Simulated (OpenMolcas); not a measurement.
**Mn²⁺ among point charges: CASSCF and CASPT2 levels and susceptibility**

How does a field of 8 point charges split the states of Mn²⁺, and what χT follows?

Program: OpenMolcas 26.06. Level of theory: state-averaged CASSCF and CASPT2, spin-orbit coupling by RASSI with atomic mean-field integrals. These are calculated values, not measurements, unless marked.

## Step 1: The atom as given

| Quantity | Value |
| --- | --- |
| Species | Mn²⁺ (manganese, Z = 25, 23 electrons) |
| Basis | ANO-RCC-VDZP [5s4p2d1f], 34 functions |
| Scalar Hamiltonian | DKH2, point nucleus |
| Inactive shells | 1s 2s 2p 3s 3p |
| Active space | 5 electrons in 5 orbitals (3d) |
| Some configurations of this space | 3d⁵ |
| Orbitals | optimised for each spin and parity, averaged over all roots |

Outer shells as boxes (Hund's rule):

3d5
```
3d [↑ ][↑ ][↑ ][↑ ][↑ ]
```

The ion sits among 8 point charges of -1.6 e arranged as a cube (Oh), 1.99 Å from the ion.

The work runs as a chain of OpenMolcas steps in one folder; each step below is one input file. Labels, J, g values, rates, χT and fits are worked out afterwards by a script from the matrices that RASSI stores. The input lists half of the charges; inversion (Group=XYZ) makes the rest.

## Step 2: Basis and integrals

File a.inp:

```
&GATEWAY
Coord
1

Mn 0.0 0.0 0.0
Basis=ANO-RCC-VDZP
Group=XYZ
NoMove
AngMom=0.0 0.0 0.0
AMFI
XField
4 Angstrom 0
1.148927 1.148927 1.148927 -1.600000
1.148927 1.148927 -1.148927 -1.600000
1.148927 -1.148927 1.148927 -1.600000
1.148927 -1.148927 -1.148927 -1.600000
&SEWARD
```

On the command line:

```
$ OMP_NUM_THREADS=1 MOLCAS_MEM=1689 MOLCAS_PROJECT=a pymolcas a.inp > a.log
```

What it wrote:

```text
Basis set label: MN.ANO-RCC...5S4P2D1F.

      Electronic valence basis set:
      ------------------
      Associated Effective Charge  25.000000 au
      Associated Actual Charge     25.000000 au
      Nuclear Model: Point charge

      Shell  nPrim  nBasis  Cartesian Spherical Contaminant
         s      21       5        X
         p      15       4        X
         d      10       2                 X
         f       6       1                 X
                  Relativistic Douglas-Kroll-Hess integrals:
                    - DKH order of Hamiltonian: 2
                    - DKH order of Properties : 0
                  Atomic mean-field integrals
```

## Step 3: Reference wave functions, sextets of even parity, 1 root

File a.inp:

```
&RASSCF
FileOrb=start.orb
Symmetry=1
Spin=6
nActEl=5 0 0
Inactive=3 6
Ras2=5 0
CIRoot=1 1 1
SDav=1
CIMx=300
Iter=120 100
PrWF=0.3
OrbListing=Nothing
MaxOrb=0
>>> COPY $Project.JobIph JOB001
```

On the command line:

```
$ OMP_NUM_THREADS=1 MOLCAS_MEM=1689 MOLCAS_PROJECT=a pymolcas a.inp > a.log
```

start.orb holds the contracted functions of the basis, ordered by shell, or the orbitals of the step before.

What it wrote (excerpt; [...] marks lines left out):

```text
[...]
      Number of active orbitals                  5
[...]
      Spin quantum number                      2.5
[...]
      Active orbitals                            5   0
[...]
      Number of CSFs                             1
      Number of root(s) required                 1
[...]
      Convergence after 10 iterations
[...]
      Natural orbitals and occupation numbers for root  1
      sym 1:   1.000000   1.000000   1.000000   1.000000   1.000000
::    RASSCF root number  1 Total energy:  -1163.41724429
```

## Step 4: Reference wave functions, quartets of even parity, 24 roots

File a.inp:

```
&RASSCF
FileOrb=start.orb
Symmetry=1
Spin=4
nActEl=5 0 0
Inactive=3 6
Ras2=5 0
CIRoot=24 24 1
SDav=24
CIMx=300
Iter=120 100
PrWF=0.3
OrbListing=Nothing
MaxOrb=0
>>> COPY $Project.JobIph JOB002
```

What it wrote (excerpt; [...] marks lines left out):

```text
[...]
      Number of active orbitals                  5
[...]
      Spin quantum number                      1.5
[...]
      Active orbitals                            5   0
[...]
      Number of CSFs                            24
      Number of root(s) required                24
[...]
      Convergence after  8 iterations
[...]
      Natural orbitals and occupation numbers for root  1
      sym 1:   0.382679   0.777141   1.221378   0.984761   1.634041
      Natural orbitals and occupation numbers for root  2
      sym 1:   0.989747   0.808218   1.662328   0.346710   1.192997
      Natural orbitals and occupation numbers for root  3
      sym 1:   0.999699   0.535522   1.389411   0.609054   1.466315
::    RASSCF root number  1 Total energy:  -1163.28595156
::    RASSCF root number  2 Total energy:  -1163.28595156
::    RASSCF root number  3 Total energy:  -1163.28595156
[...]
::    RASSCF root number 21 Total energy:  -1163.17213184
::    RASSCF root number 22 Total energy:  -1163.17065295
::    RASSCF root number 23 Total energy:  -1163.17065295
::    RASSCF root number 24 Total energy:  -1163.17065295
```

## Step 5: Reference wave functions, doublets of even parity, 75 roots

File a.inp:

```
&RASSCF
FileOrb=start.orb
Symmetry=1
Spin=2
nActEl=5 0 0
Inactive=3 6
Ras2=5 0
CIRoot=75 75 1
SDav=75
CIMx=300
Iter=120 100
PrWF=0.3
OrbListing=Nothing
MaxOrb=0
>>> COPY $Project.JobIph JOB003
```

On the command line:

```
$ OMP_NUM_THREADS=1 MOLCAS_MEM=1689 MOLCAS_PROJECT=a pymolcas a.inp > a.log
```

What it wrote (excerpt; [...] marks lines left out):

```text
[...]
      Number of active orbitals                  5
[...]
      Spin quantum number                      0.5
[...]
      Active orbitals                            5   0
[...]
      Number of CSFs                            75
      Number of root(s) required                75
[...]
      Convergence after  7 iterations
[...]
      Natural orbitals and occupation numbers for root  1
      sym 1:   1.784727   0.248270   1.732028   0.976465   0.258510
      Natural orbitals and occupation numbers for root  2
      sym 1:   1.785859   1.722167   0.961353   0.255448   0.275173
      Natural orbitals and occupation numbers for root  3
      sym 1:   1.691719   0.289544   1.798930   0.282763   0.937043
::    RASSCF root number  1 Total energy:  -1163.23007934
::    RASSCF root number  2 Total energy:  -1163.23007934
::    RASSCF root number  3 Total energy:  -1163.23007934
[...]
::    RASSCF root number 27 Total energy:  -1163.16897132
::    RASSCF root number 28 Total energy:  -1163.16897132
::    RASSCF root number 29 Total energy:  -1163.16597567
::    RASSCF root number 30 Total energy:  -1163.16597567
```

## Step 6: RASSI: spin-orbit coupling between the states

File a.inp:

```
&RASSI
NrOfJobIphs=3 1 24 75
1
1 2 3 4 5 6 7 8 9 10 11 12 13 14 15 16 17 18 19 20 21 22 23 24
1 2 3 4 5 6 7 8 9 10 11 12 13 14 15 16 17 18 19 20 21 22 23 24 25 26 27
28 29 30 31 32 33 34 35 36 37 38 39 40 41 42 43 44 45 46 47 48 49 50 51
52 53 54 55 56 57 58 59 60 61 62 63 64 65 66 67 68 69 70 71 72 73 74 75
IphNames
JOB001
JOB002
JOB003
EJob
SpinOrbit
DIPRint=1.0
SOCoupling=1000.0
Subsets=2
Property=9
'ANGMOM' 1 'ANGMOM' 2 'ANGMOM' 3 'MLTPL  1' 1 'MLTPL  1' 2 'MLTPL  1' 3
'AMFI' 1 'AMFI' 2 'AMFI' 3
SOProperty=3
'ANGMOM' 1 'ANGMOM' 2 'ANGMOM' 3
```

What it wrote (excerpt; [...] marks lines left out):

```text
SPIN-FREE ENERGIES:
  (Shifted by EMIN (a.u.) =      -1163.4172442915)
 SF State       Relative EMIN(au)   Rel lowest level(eV)    D:o, cm**(-1)      L_eff
     1             0.0000000000        0.0000000000              0.0000         0.0
     2             0.1312927329        3.5726572649          28815.4241         3.5
     3             0.1312927329        3.5726572649          28815.4241         3.5
     4             0.1312927329        3.5726572649          28815.4241         3.5
     5             0.1423512865        3.8735758390          31242.4961         4.0
     6             0.1423512865        3.8735758390          31242.4961         4.0
     7             0.1423512865        3.8735758390          31242.4961         4.0
     8             0.1427500467        3.8844266567          31330.0139         4.0
     9             0.1434883666        3.9045173645          31492.0564         4.0
    10             0.1434883666        3.9045173645          31492.0564         4.0
[...]
Eigenvalues of complex Hamiltonian:
   -----------------------------------
  (Shifted by EMIN (a.u.) =      -1163.4172442915)
 SO State       Relative EMIN(au)   Rel lowest level(eV)    D:o, cm**(-1)     J-value
     1            -0.0000689861        0.0000000000              0.0000         2.1
     2            -0.0000689861        0.0000000000              0.0000         2.0
     3            -0.0000689861        0.0000000000              0.0000         2.0
     4            -0.0000689861        0.0000000000              0.0000         1.7
     5            -0.0000689856        0.0000000154              0.0001         2.0
     6            -0.0000689856        0.0000000154              0.0001         2.0
     7             0.1310194718        3.5670986602          28770.5910         2.8
     8             0.1310194718        3.5670986602          28770.5910         2.8
     9             0.1311049997        3.5694259938          28789.3622         2.6
    10             0.1311049997        3.5694259938          28789.3622         3.3
    11             0.1311049997        3.5694259938          28789.3622         2.6
[...]
```

These steps took 28 s in all on 1 thread of Intel Xeon Platinum 8375C at 2.90GHz (Ice Lake), shared host.

States without spin-orbit coupling:

| state | degeneracy | E (cm-1) | free-ion L (%) |
| --- | --- | --- | --- |
| 6A1 | 1 | 0 | S (100) |
| 4T1 | 3 | 28815 | G (74) |
| 4T2 | 3 | 31242 | G (96) |
| 4A1 | 1 | 31330 | G (100) |
| 4E | 2 | 31492 | G (99) |
| 4T2 | 3 | 38664 | D (93) |
| 4T1 | 3 | 39034 | P (75) |
| 4E | 2 | 39046 | D (99) |
| 2T2 | 3 | 41078 | I (64) |
| 2T1 | 3 | 42901 | I (84) |
| 2A2 | 1 | 43045 | I (81) |
| 2T2 | 3 | 43939 | I (86) |
| 2E | 2 | 44586 | I (95) |
| 2A1 | 1 | 44602 | I (100) |
| 2T2 | 3 | 48015 | D (51) |
| 2E | 2 | 49769 | D (78) |
| 2T1 | 3 | 51116 | F (76) |
| 4A2 | 1 | 51442 | F (100) |
| 2T2 | 3 | 52952 | F (33) |
| 2A2 | 1 | 53636 | F (82) |
| 4T1 | 3 | 53796 | F (99) |
| 4T2 | 3 | 54121 | F (92) |
| 2T1 | 3 | 54490 | H (82) |
| 2E | 2 | 55147 | G (53) |

With spin-orbit coupling:

```tsv
E (cm-1)	Degeneracy	Label	2S+1	g
0.0	6		6	
28771	2	Γ6	4	2.91 2.91 2.91
28789	4	Γ8	4	
28831	2	Γ7	4	2.43 2.43 2.43
28838	4	Γ8	4	
31196	2	Γ6	4	3.05 3.05 3.05
31203	4	Γ8	4	
31263	4	Γ8	4	
31302	2	Γ7	4	1.36 1.36 1.36
31329	4	Γ8	4	
31492	2	Γ7	4	1.62 1.62 1.62
31497	4	Γ8	4	
31499	2	Γ6	4	2.53 2.53 2.53
38393	2	Γ7	4	2.02 2.02 2.02
38400	4	Γ8	4	
38513	4	Γ8	4	
38675	2	Γ6	4	0.12 0.12 0.12
38716	2	Γ7	4	0.15 0.15 0.15
38888	4	Γ8	4	
39011	2	Γ6	4	2.09 2.09 2.09
39176	2	Γ6	4	1.28 1.28 1.28
39313	4	Γ8	4	
39357	4	Γ8	4	
39423	2	Γ7	4	2.54 2.54 2.54
```

The table of states holds 24 of 43 computed; the rest, higher up, is left out. Principal g values are given for doublets only; a zero marks a field direction without first-order Zeeman splitting.

Powder χT (cm³ K/mol): 4.39 at 2 K, 4.39 at 5 K, 4.39 at 10 K, 4.39 at 20 K, 4.39 at 50 K, 4.39 at 100 K, 4.39 at 150 K, 4.39 at 200 K, 4.39 at 250 K, 4.39 at 300 K.

A ligand-field fit to the states below 45000 cm-1 gives 10Dq = -4843 cm-1, B = 1104 cm-1 and C = 4111 cm-1 (C/B = 3.73), with a deviation of 161 cm-1.

Orbitals of the lowest block (energies include the constant potential of the surroundings):

| shell | space | energy (hartree) | mean occupation | ⟨r²⟩ (bohr²) |
| --- | --- | --- | --- | --- |
| 1s | inactive | -239.7372 | 2.000 | 0.00495 |
| 2s | inactive | -26.7781 | 2.000 | 0.0910 |
| 2p | inactive | -22.1374 | 6.000 | 0.0745 |
| 3s | inactive | -1.1408 | 2.000 | 0.839 |
| 3p | inactive | 0.2441 | 6.000 | 0.971 |
| 3d | RAS2 |  | 5.000 | 1.65 |

[end of part 1 of 2]
